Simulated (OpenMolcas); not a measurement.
**Au²⁺ among point charges: CASSCF and CASPT2 levels and susceptibility**

Aim: the splitting of the states of Au²⁺ in the field of 4 point charges, its lowest levels with spin-orbit coupling and its magnetic susceptibility.

Program: OpenMolcas 26.06. Level of theory: state-averaged CASSCF and CASPT2, spin-orbit coupling by RASSI with atomic mean-field integrals. These are calculated values, not measurements, unless marked.

### 1 What is computed

```
Species                           : Au²⁺ (gold, Z = 79, 77 electrons)
Basis                             : ANO-RCC-VTZP [8s7p5d3f1g], 84 functions
Scalar Hamiltonian                : DKH2, point nucleus
Inactive shells                   : 1s 2s 2p 3s 3p 3d 4s 4p 4d 4f 5s 5p
Active space                      : 9 electrons in 5 orbitals (5d)
Some configurations of this space : 5d9
Orbitals                          : optimised for each spin and parity, averaged over all roots
```

Outer shells as boxes (Hund's rule):

5d9
```
5d [↑↓][↑↓][↑↓][↑↓][↑ ]
```

The ion sits among 4 point charges of -1.5 e arranged as a tetrahedron (Td), 1.91 Å from the ion.

Each step is its own input file, run in one work folder so that later steps find the files of earlier ones. Labels, J, g values, rates, χT and fits are worked out afterwards by a script from the matrices that RASSI stores.

### 2 One- and two-electron integrals

a.inp

```
&GATEWAY
Coord
1

Au 0.0 0.0 0.0
Basis=ANO-RCC-VTZP
Group=NoSym
NoMove
AngMom=0.0 0.0 0.0
AMFI
XField
4 Angstrom 0
1.102739 1.102739 1.102739 -1.500000
1.102739 -1.102739 -1.102739 -1.500000
-1.102739 1.102739 -1.102739 -1.500000
-1.102739 -1.102739 1.102739 -1.500000
&SEWARD
```

On the command line:

```console
OMP_NUM_THREADS=1 MOLCAS_MEM=1689 MOLCAS_PROJECT=a pymolcas a.inp > a.log
```

Log:

```text
Basis set label: AU.ANO-RCC...8S7P5D3F1G.

      Electronic valence basis set:
      ------------------
      Associated Effective Charge  79.000000 au
      Associated Actual Charge     79.000000 au
      Nuclear Model: Point charge

      Shell  nPrim  nBasis  Cartesian Spherical Contaminant
         s      24       8        X
         p      21       7        X
         d      15       5                 X
         f      11       3                 X
         g       4       1                 X
                  Relativistic Douglas-Kroll-Hess integrals:
                    - DKH order of Hamiltonian: 2
                    - DKH order of Properties : 0
                  Atomic mean-field integrals
```

### 3 CASSCF: doublets, 5 roots

a.inp

```
&RASSCF
FileOrb=start.orb
Symmetry=1
Spin=2
nActEl=9 0 0
Inactive=34
Ras2=5
CIRoot=5 5 1
SDav=5
CIMx=300
Iter=120 100
PrWF=0.3
OrbListing=Nothing
MaxOrb=0
>>> COPY $Project.JobIph JOB001
```

start.orb holds the contracted functions of the basis, ordered by shell, or the orbitals of the step before.

Log (excerpt; [...] marks lines left out):

```text
[...]
      Number of active orbitals                  5
[...]
      Spin quantum number                      0.5
[...]
      Active orbitals                            5
[...]
      Number of CSFs                             5
      Number of root(s) required                 5
[...]
      Convergence after 11 iterations
[...]
      Natural orbitals and occupation numbers for root  1
      sym 1:   2.000000   2.000000   2.000000   1.000000   2.000000
      Natural orbitals and occupation numbers for root  2
      sym 1:   2.000000   1.000000   2.000000   2.000000   2.000000
      Natural orbitals and occupation numbers for root  3
      sym 1:   1.000000   2.000000   2.000000   2.000000   2.000000
::    RASSCF root number  1 Total energy: -18996.03171003
::    RASSCF root number  2 Total energy: -18996.03171003
::    RASSCF root number  3 Total energy: -18996.03171003
::    RASSCF root number  4 Total energy: -18996.01787418
::    RASSCF root number  5 Total energy: -18996.01787418
```

### 4 RASSI: spin-orbit coupling between the states

a.inp

```
&RASSI
NrOfJobIphs=1 5
1 2 3 4 5
IphNames
JOB001
EJob
SpinOrbit
DIPRint=1.0
SOCoupling=1000.0
Subsets=2
Property=9
'ANGMOM' 1 'ANGMOM' 2 'ANGMOM' 3 'MLTPL  1' 1 'MLTPL  1' 2 'MLTPL  1' 3
'AMFI' 1 'AMFI' 2 'AMFI' 3
SOProperty=3
'ANGMOM' 1 'ANGMOM' 2 'ANGMOM' 3
```

Log (excerpt; [...] marks lines left out):

```text
SPIN-FREE ENERGIES:
  (Shifted by EMIN (a.u.) =     -18996.0317100279)
 SF State       Relative EMIN(au)   Rel lowest level(eV)    D:o, cm**(-1)      L_eff
     1             0.0000000000        0.0000000000              0.0000         2.0
     2             0.0000000000        0.0000000000              0.0000         2.0
     3             0.0000000000        0.0000000000              0.0000         2.0
     4             0.0138358473        0.3764925853           3036.6175         2.0
     5             0.0138358473        0.3764925853           3036.6175         2.0
     Dipole printing threshold changed to   1.00000000E+00
[...]
Eigenvalues of complex Hamiltonian:
   -----------------------------------
  (Shifted by EMIN (a.u.) =     -18996.0317100279)
 SO State       Relative EMIN(au)   Rel lowest level(eV)    D:o, cm**(-1)     J-value
     1            -0.0230727692        0.0000000000              0.0000         1.9
     2            -0.0230727692        0.0000000000              0.0000         1.9
     3            -0.0160594811        0.1908412914           1539.2388         2.1
     4            -0.0160594811        0.1908412914           1539.2388         2.3
     5            -0.0160594811        0.1908412914           1539.2388         1.8
     6            -0.0160594811        0.1908412914           1539.2388         1.5
     7             0.0414317131        1.7552563829          14157.0975         1.2
     8             0.0414317131        1.7552563829          14157.0975         1.1
     9             0.0414317131        1.7552563829          14157.0975         1.1
    10             0.0414317131        1.7552563829          14157.0975         1.2
Weights of the five most important spin-orbit-free states for each spin-orbit state.
[...]
```

These steps took 4.2 s in all on 1 thread of Arm Neoverse V1, shared host.

States without spin-orbit coupling:

```csv
state,degeneracy,E (cm-1),free-ion L (%)
2T2,3,0,D (100)
2E,2,3037,D (100)
```

With spin-orbit coupling:

| E (cm-1) | Degeneracy | Label | 2S+1 | g |
| --- | --- | --- | --- | --- |
| 0.0 | 2 | Γ7 | 2 | 1.97 1.97 1.97 |
| 1539 | 4 | Γ8 | 2 |  |
| 14157 | 4 | Γ8 | 2 |  |

Principal g values are given for doublets only; a zero marks a field direction without first-order Zeeman splitting.

Powder χT (cm³ K/mol): 0.37 at 2 K, 0.37 at 5 K, 0.38 at 10 K, 0.39 at 20 K, 0.42 at 50 K, 0.48 at 100 K, 0.53 at 150 K, 0.59 at 200 K, 0.64 at 250 K, 0.70 at 300 K.

A ligand-field fit to the states below 45000 cm-1 gives 10Dq = -3037 cm-1, the gap between the two states.

### 5 CASPT2: IPEA 0.25, imaginary shift 0.1 (closed shells correlated: 4f 5s 5p)

a.inp

```
>>> COPY JOB001 $Project.JobIph
&CASPT2
Multistate=5 1 2 3 4 5
NoMult
Frozen=23
IPEA=0.25
Imaginary=0.1
MaxIter=60
WThr=0.0 0.3 0.05
PrWF=0.5
NoMix
```

On the command line:

```console
OMP_NUM_THREADS=1 MOLCAS_MEM=1689 MOLCAS_PROJECT=a pymolcas a.inp > a.log
```

Log:

```text
Orbital specifications:
      -----------------------

      Symmetry species                           1
                                                 a
      Frozen orbitals                           23
      Inactive orbitals                         11
      Active orbitals                            5
      Secondary orbitals                        45
      Deleted orbitals                           0
      Number of basis functions                 84
Type of calculation                        SS-CASPT2
      Fock operator                              state-specific
      IPEA shift                                 0.25
      Real shift                                 0.00
      Imaginary shift                            0.10
      The input orbitals will be transformed to quasi-canonical
Reference energy:      -18996.0317100279
      E2 (Non-variational):      -0.6203255634
      Shift correction:          -0.0002508258
      E2 (Variational):          -0.6205763892
      Total energy:          -18996.6522864171
      Residual norm:              0.0000007827
      Reference weight:           0.90911
      Contributions to the CASPT2 correlation energy
      Active & Virtual Only:         -0.2501253147
      One Inactive Excited:          -0.2126823385
      Two Inactive Excited:          -0.1575179102
Reference energy:      -18996.0317100279
      E2 (Non-variational):      -0.6203483486
      Shift correction:          -0.0002540295
      E2 (Variational):          -0.6206023781
      Total energy:          -18996.6523124061
      Residual norm:              0.0000007585
      Reference weight:           0.90904
      Contributions to the CASPT2 correlation energy
      Active & Virtual Only:         -0.2501479183
      One Inactive Excited:          -0.2126823834
      Two Inactive Excited:          -0.1575180470
::    CASPT2 Root  1     Total energy: -18996.65228642
::    CASPT2 Root  2     Total energy: -18996.65231241
::    CASPT2 Root  3     Total energy: -18996.65224576
::    CASPT2 Root  4     Total energy: -18996.63712422
::    CASPT2 Root  5     Total energy: -18996.63737783
```

Time for this run: 3.9 s (1 thread of Arm Neoverse V1, shared host).

SS-CASPT2: lowest energy less the reference's lowest, -0.6206 hartree; reference weights 0.909 to 0.910.

Spin-free states, with their symmetry labels:

```csv
state,degeneracy,E (cm-1),free-ion L (%)
2T2,3,0,D (100)
2E,2,3299,D (100)
```

With spin-orbit coupling:

```csv
E (cm-1),Degeneracy,Label,2S+1,g
0,2,Γ7,2,1.97 1.97 1.97
1660,4,Γ8,2,
14290,4,Γ8,2,
```

Powder χT (cm³ K/mol): 0.37 at 2 K, 0.37 at 5 K, 0.38 at 10 K, 0.39 at 20 K, 0.42 at 50 K, 0.47 at 100 K, 0.52 at 150 K, 0.57 at 200 K, 0.62 at 250 K, 0.67 at 300 K.

A ligand-field fit to the states below 45000 cm-1 gives 10Dq = -3299 cm-1, the gap between the two states.

### 6 The methods side by side

A. CASSCF
B. SS-CASPT2, IPEA 0.25, imaginary shift 0.1 (closed shells correlated: 4f 5s 5p)

```csv
method,ground state,first state of that spin (cm-1),first gap with spin-orbit (cm-1),χT at 300 K
A,2T2,2E 3037,1539.2,0.70
B,2T2,2E 3299,1663.7,0.67
```

### 7 What came out

```
                                            quantity                                                                           value
                                              method  SS-CASPT2, IPEA 0.25, imaginary shift 0.1 (closed shells correlated: 4f 5s 5p)
                              spin-free ground state                                                 2T2, 3-fold in its orbital part
first state of the same spin within the active space                                                                 2E at 3300 cm⁻¹
                                        lowest level                                                 2-fold Γ7, g = 1.97, 1.97, 1.97
                                          next level                                                                     1663.7 cm⁻¹
                                         χT at 300 K                                                                  0.67 cm³ K/mol
                           effective moment at 300 K                                                                         2.32 μB
```

Cost by method:

```csv
method,time of its own steps,time with the reference
A. CASSCF,4.2 s,4.2 s
"B. SS-CASPT2, IPEA 0.25, imaginary shift 0.1, +4f 5s 5p",3.9 s,8.1 s
```

Times are of one thread on a shared host.

In words: The spin-free ground state (2T2) comes to 100 % from free-ion D terms and keeps the highest spin of the shell. χT at 300 K is 0.67, against 0.38 cm³ K/mol for the spin alone, so orbital moment adds to it. A ligand-field fit to the states below 45000 cm-1 gives 10Dq = -3299 cm-1, the gap between the two states. CASPT2 does not keep the components of a term degenerate, and the means are used. The field of point charges can differ much from that of real complexes. This is an electrostatic model: the charges have no orbitals.
